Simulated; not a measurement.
# Sb: response to strain

Aim: deform Sb (zz strain of -2 %) and compute stress, forces and field gradients with LAPW, PAW and all-electron datasets made for the crystal.

Method: DFT PBEsol, scalar-relativistic.

### 1 The system as given

The structure is cubic, space group Fm-3m (No. 225). The conventional cell has a = 4.610 Å, b = 4.610 Å, c = 4.610 Å, α = 90.00°, β = 90.00°, γ = 90.00°. Sb (site symmetry m-3m) has 12 Sb at 3.26 Å as nearest neighbours.

As a file:

```cif
data_structure
_symmetry_space_group_name_H-M 'P 1'
_symmetry_Int_Tables_number 1
_cell_length_a 3.2598
_cell_length_b 3.2598
_cell_length_c 3.2598
_cell_angle_alpha 60.000
_cell_angle_beta 60.000
_cell_angle_gamma 60.000
_cell_volume 24.49
loop_
_atom_site_label
_atom_site_type_symbol
_atom_site_fract_x
_atom_site_fract_y
_atom_site_fract_z
_atom_site_occupancy
Sb1 Sb 0.00000 0.00000 0.00000 1
```

### 2 After the deformation

Space group Fm-3m before, I4/mmm after.

### 3 All-electron LAPW

Input file input.yaml:

```yaml
crystal:
  lattice:
    - [0.0, 2.305, 2.2589]
    - [2.305, 0.0, 2.2589]
    - [2.305, 2.305, 0.0]
  atoms:
    - { symbol: Sb, position: [0.0, 0.0, 0.0] }
kpoints:
  mp_grid: { grid: [12, 12, 12] }
  band_path:
    path:
      - [0.0, 0.0, 0.0]
      - [0.0, 0.5, 0.5]
      - [0.25, 0.75, 0.5]
      - [0.0, 0.5, 0.0]
      - [0.0, 0.0, 0.0]
      - [0.5, 0.5, 0.0]
      - [0.3801541025, 0.6198458975, 0.0]
      - [-0.3801541025, 0.3801541025, 0.0]
      - [0.0, 0.0, 0.0]
    npoints: 5
scf:
  occupations: { method: fermi_dirac, width: 0.05 }
hamiltonian:
  xc: pbesol
  pseudopotentials: { kind: all_electron, lapw: { basis_error: 0.001 } }
output:
  forces: true
  stress: true
  eigenvalues: true
```

On the command line:

```console
$ dft run input.yaml --threads 1 --pin off --max-ram 3072MiB --backend cpu --events-out ev --progress --plain --runs-dir out
```

What it wrote, cut to the lines that bear on the results:

```text
LAPW: plane waves up to 6.756 Å⁻¹, error target 1.0e-3 eV per atom; small_component_spin mean_spin; Sb in spheres of 1.614 Å, 23 of its electrons in bands, Dirac shells []
[...]
Pseudopotentials: kind: all_electron
Pseudopotential: Sb, LAPW, valence charge 23, Koelling and Harmon's equation, gaussian nucleus
Functional definition: PBEsol
[...]
Crystal: 1 atoms, lattice volume = 24.003 Å³
Basis set: ecut = 173.8918704529833 eV, 129 PW (Γ), exchange–correlation at level 2
Bands: 16, of which v1, the nominal top of the filled ones, is band 12 counted from 1 (11 counted from 0)
Symmetry: 16 space group operations
Space group: I4/mmm (ITA 139), of the structure as read, at distance tolerance 2.9e-5 Å
k-points: 163 of 1728
[...]
SCF iter   1: F=—  HF=-176291.510022 eV  |F-HF|=—  |Δ(HF+E_count)|=         —  Δρ=4.65e-3  dr2=3.11e-3  ethr=1.33e-5  ⟨swp⟩=4.0  Hψ=19228  notcnv=0
[...]
SCF iter   5: F=-176291.499424 eV  HF=-176291.499424 eV  |F-HF|=1.44e-8  |Δ(HF+E_count)|=   1.10e-6  Δρ=1.01e-5  dr2=2.26e-8  ethr=3.11e-8  ⟨swp⟩=2.0  Hψ=7305  notcnv=0
[...]
NSCF: frozen V_eff on 41 k-points
SCF converged after 5 iterations
Free energy (F): -176291.499424 eV
[...]
E sigma→0 (E₀):  -176291.496296 eV
Entropy (-TS):   -0.006255 eV (-6.255 meV/atom)
Fermi energy:    16.862283 eV
[...]
--- Forces (eV/Å), atoms counted from 1 ---
  atom   1  Sb    -0.00000000    -0.00000000    -0.00000000
[...]
--- Stress (GPa, compression-positive) ---
        7.137275      -0.000000       0.000000
       -0.000000       7.137275       0.000000
        0.000000       0.000000       7.147564
  P = ⅓ Tr σ = 7.1407 GPa (71.407 kbar)
--- Band table (eV; the first three rows and the last of 163) ---
  k-point 0: bands = ["-127.5048", "-80.5336", "-80.5336", "-80.5300", "-12.5072", "-12.5072", "-12.4987", "-12.4521", "-12.4388", "2.8962", "22.9628", "22.9894", "22.9894", "26.9336", "27.8030", "27.8030"]
[...]
```

Run time: 8.4 s. Hardware: 1 thread of Arm Neoverse V2, shared host; peak memory 0.3 GiB.

Read from it: pressure 7.14 GPa; no gap.

### 4 PAW with frozen cores

Input file input.yaml:

```yaml
crystal:
  lattice:
    - [0.0, 2.305, 2.2589]
    - [2.305, 0.0, 2.2589]
    - [2.305, 2.305, 0.0]
  atoms:
    - { symbol: Sb, position: [0.0, 0.0, 0.0] }
kpoints:
  mp_grid: { grid: [12, 12, 12] }
scf:
  occupations: { method: fermi_dirac, width: 0.05 }
hamiltonian:
  xc: pbesol
  pseudopotentials: { kind: paw }
output:
  forces: true
  stress: true
  eigenvalues: true
  efg: { contact_densities: true }
  write_density: true
  write_potential: true
  elf: true
  volumetric_format: npy
```

On the command line:

```console
$ dft run input.yaml --threads 1 --pin off --max-ram 3072MiB --backend cpu --events-out ev --progress --plain --runs-dir out
```

What it wrote, cut to the lines that bear on the results:

```text
Sb: output.efg is read without spin–orbit coupling, which moves field gradients at and beside such atoms by some per cent and up to a factor of two; PAW files take it under magnetization.noncollinear and magnetization.spin_orbit
[...]
Pseudopotentials: kind: paw
Pseudopotential: Sb, paw, valence charge 15, recommended cutoff 420 eV (normal)
[... 1 set-up line as earlier in the session ...]
[...]
Crystal: 1 atoms, lattice volume = 24.003 Å³
Basis set: ecut = 420 eV, 475 PW (Γ), exchange–correlation on 48×48×48 points (8 copies of the dense FFT grid, shifted against one another)
Bands: 12, of which v1, the nominal top of the filled ones, is band 8 counted from 1 (7 counted from 0)
[... 2 set-up lines as earlier in the session ...]
k-points: 163 of 1728
[...]
SCF converged after 6 iterations
Free energy (F): -6407.772165 eV
[...]
E sigma→0 (E₀):  -6407.769033 eV
Entropy (-TS):   -0.006265 eV (-6.265 meV/atom)
Fermi energy:    13.545269 eV
[...]
--- Forces (eV/Å), atoms counted from 1 ---
  atom   1  Sb     0.00000000    -0.00000000     0.00000000
[...]
--- Stress (GPa, compression-positive) ---
        7.126398      -0.000000       0.000000
       -0.000000       7.126398       0.000000
        0.000000       0.000000       7.125270
  P = ⅓ Tr σ = 7.1260 GPa (71.260 kbar)
--- PAW observables at the nuclei: V_zz in 10²¹ V/m², potentials from the cell's mean, atoms counted from 1 ---
  atom   1  Sb V_zz =    -0.964732   η = 0.0000   by run symmetry: allowed
            electrostatic potential = -8413.810802 V   contact ρ = 1348217.477393 e/Å³
--- Band table (eV; the first three rows and the last of 163) ---
  k-point 0: bands = ["-15.8212", "-15.8212", "-15.8132", "-15.7665", "-15.7528", "-0.4226", "19.6490", "19.6754", "19.6754", "23.6235", "24.4691", "24.4691"]
[...]
```

It took 3.5 s on 1 thread of Arm Neoverse V2, shared host; peak memory 0.38 GiB.

Result: pressure 7.13 GPa; no gap; Vzz Sb -0.96 (η = 0.00) (10²¹ V/m²).

The fields are shown in the conventional cell of this run's space group, carried over from its grid by interpolation.

Density in a lattice plane of the grid's cell (edges 3.26 and 4.52 Å, at 0.000 of the third edge), which holds Sb.

Ten even steps from ' ' (0.07 e/Å³) to '@' (23.06 e/Å³):
```
##**--..                      ..--**
--::..                          ..::
..                                  
                                    
                                    
                                    
                                    
                                    
                                    
                                    
                                    
                                    
                                    
                                    
                                    
                                    
..                                  
--::..                          ..::
##**--..                      ..--**
@@%%==..                      ..==%%
```
Columns run along the first of these edges and rows up along the second, over one cell in 18 and 20 even steps from the bottom left corner. Atoms in the plane (fractional): Sb at (0.00, 0.00).

ELF in the same plane.

Ten even steps from '0' (0.00) to '9' (0.42):
```
000378998789987300
113588997679988531
556889986568998865
888999865456899988
999998654445689999
999876554445567899
665555555555555556
333445566666554433
222345667776654322
122345677777654322
222345667776654322
333445566666554433
665555555555555556
999876554445567899
999998654445689999
888999865456899988
556889986568998865
113588997679988531
000378998789987300
000268998789986200
```
Columns run along the first of these edges and rows up along the second, over one cell in 18 and 20 even steps from the bottom left corner. Atoms in the plane (fractional): Sb at (0.00, 0.00).

Both are smooth fields of the valence electrons: close to the nuclei they are not physical.

### 5 Datasets made for this crystal

input.yaml: that of step 4 with these lines changed.

```diff
@@ -13,3 +13,3 @@
   xc: pbesol
-  pseudopotentials: { kind: paw }
+  pseudopotentials: { kind: all_electron, datasets: crystal }
 output:
@@ -19,5 +19 @@
   efg: { contact_densities: true }
-  write_density: true
-  write_potential: true
-  elf: true
-  volumetric_format: npy
```

On the command line:

```console
$ dft run input.yaml --threads 1 --pin off --max-ram 3072MiB --backend cpu --events-out ev --progress --plain --runs-dir out
```

What it wrote, cut to the lines that bear on the results:

```text
[...]
Sb: output.efg is read without spin–orbit coupling, which moves field gradients at and beside such atoms by some per cent and up to a factor of two; PAW files take it under magnetization.noncollinear and magnetization.spin_orbit
[...]
[... 1 set-up line as earlier in the session ...]
Pseudopotential: Sb, paw, valence charge 15, recommended cutoff 180 eV (normal), Koelling and Harmon's equation, gaussian nucleus
[... 1 set-up line as earlier in the session ...]
[...]
Crystal: 1 atoms, lattice volume = 24.003 Å³
Basis set: ecut = 180 eV, 137 PW (Γ), exchange–correlation on 30×30×30 points (8 copies of the dense FFT grid, shifted against one another)
Bands: 7, of which v1, the nominal top of the filled ones, is band 3 counted from 1 (2 counted from 0)
[... 2 set-up lines as earlier in the session ...]
k-points: 163 of 1728
[...]
Fermi energy:    16.862304 eV
[...]
  The terms above E_closure are by the made datasets' own strengths, without shells solved beside the bands.
--- Forces (eV/Å), atoms counted from 1 ---
  atom   1  Sb    -0.00000000     0.00000000    -0.00000000
[...]
--- Stress (GPa, compression-positive) ---
        7.137341      -0.000000       0.000000
       -0.000000       7.137341       0.000000
        0.000000       0.000000       7.147337
  P = ⅓ Tr σ = 7.1407 GPa (71.407 kbar)
  It holds what live shells' own plane waves past their cutoff add
--- PAW observables at the nuclei: V_zz in 10²¹ V/m², potentials from the cell's mean, atoms counted from 1 ---
  atom   1  Sb V_zz =    -0.979627   η = 0.0000   by run symmetry: allowed
            electrostatic potential = -8411.829740 V   contact ρ = 1348089.028917 e/Å³
--- Band table (eV; the first three rows and the last of 163) ---
  k-point 0: bands = ["2.8963", "22.9628", "22.9895", "22.9895", "26.9334"]
[...]
```

It took 4.7 s on 1 thread of Arm Neoverse V2, shared host; peak memory 0.36 GiB.

Result: pressure 7.14 GPa; no gap; Vzz Sb -0.98 (η = 0.00) (10²¹ V/m²).

### 6 Side by side

Stress (GPa, compression positive):

```tsv
method	xx	yy	zz	yz	xz	xy
LAPW	7.14	7.14	7.15	0.00	0.00	0.00
PAW	7.13	7.13	7.13	0.00	0.00	0.00
crystal datasets	7.14	7.14	7.15	0.00	0.00	0.00
```

| method | pressure (GPa) | Vzz Sb (10²¹ V/m²) | SCF cycles, all passes |
| --- | --- | --- | --- |
| LAPW | 7.14 | – | 5 |
| PAW | 7.13 | -0.96 | 6 |
| crystal datasets | 7.14 | -0.98 | 6 |

### 7 Summary of results

```
                                 quantity                                           value
                                 pressure  LAPW 7.14, PAW 7.13, crystal datasets 7.14 GPa
largest shear or deviatoric stress (LAPW)                                        0.01 GPa
```

What this shows: The largest part of the stress beyond the pressure is 0.01 GPa in size, in the zz component. No run of the undeformed cell stands beside it, so the pressure holds what the given cell had before the change. PAW: stress within 0.02 GPa of LAPW. Crystal datasets: stress within 0.01 GPa of LAPW. Spin-orbit coupling is left out, though the cell holds Sb; in elements this heavy it can shift bands and gaps by tenths of an eV.
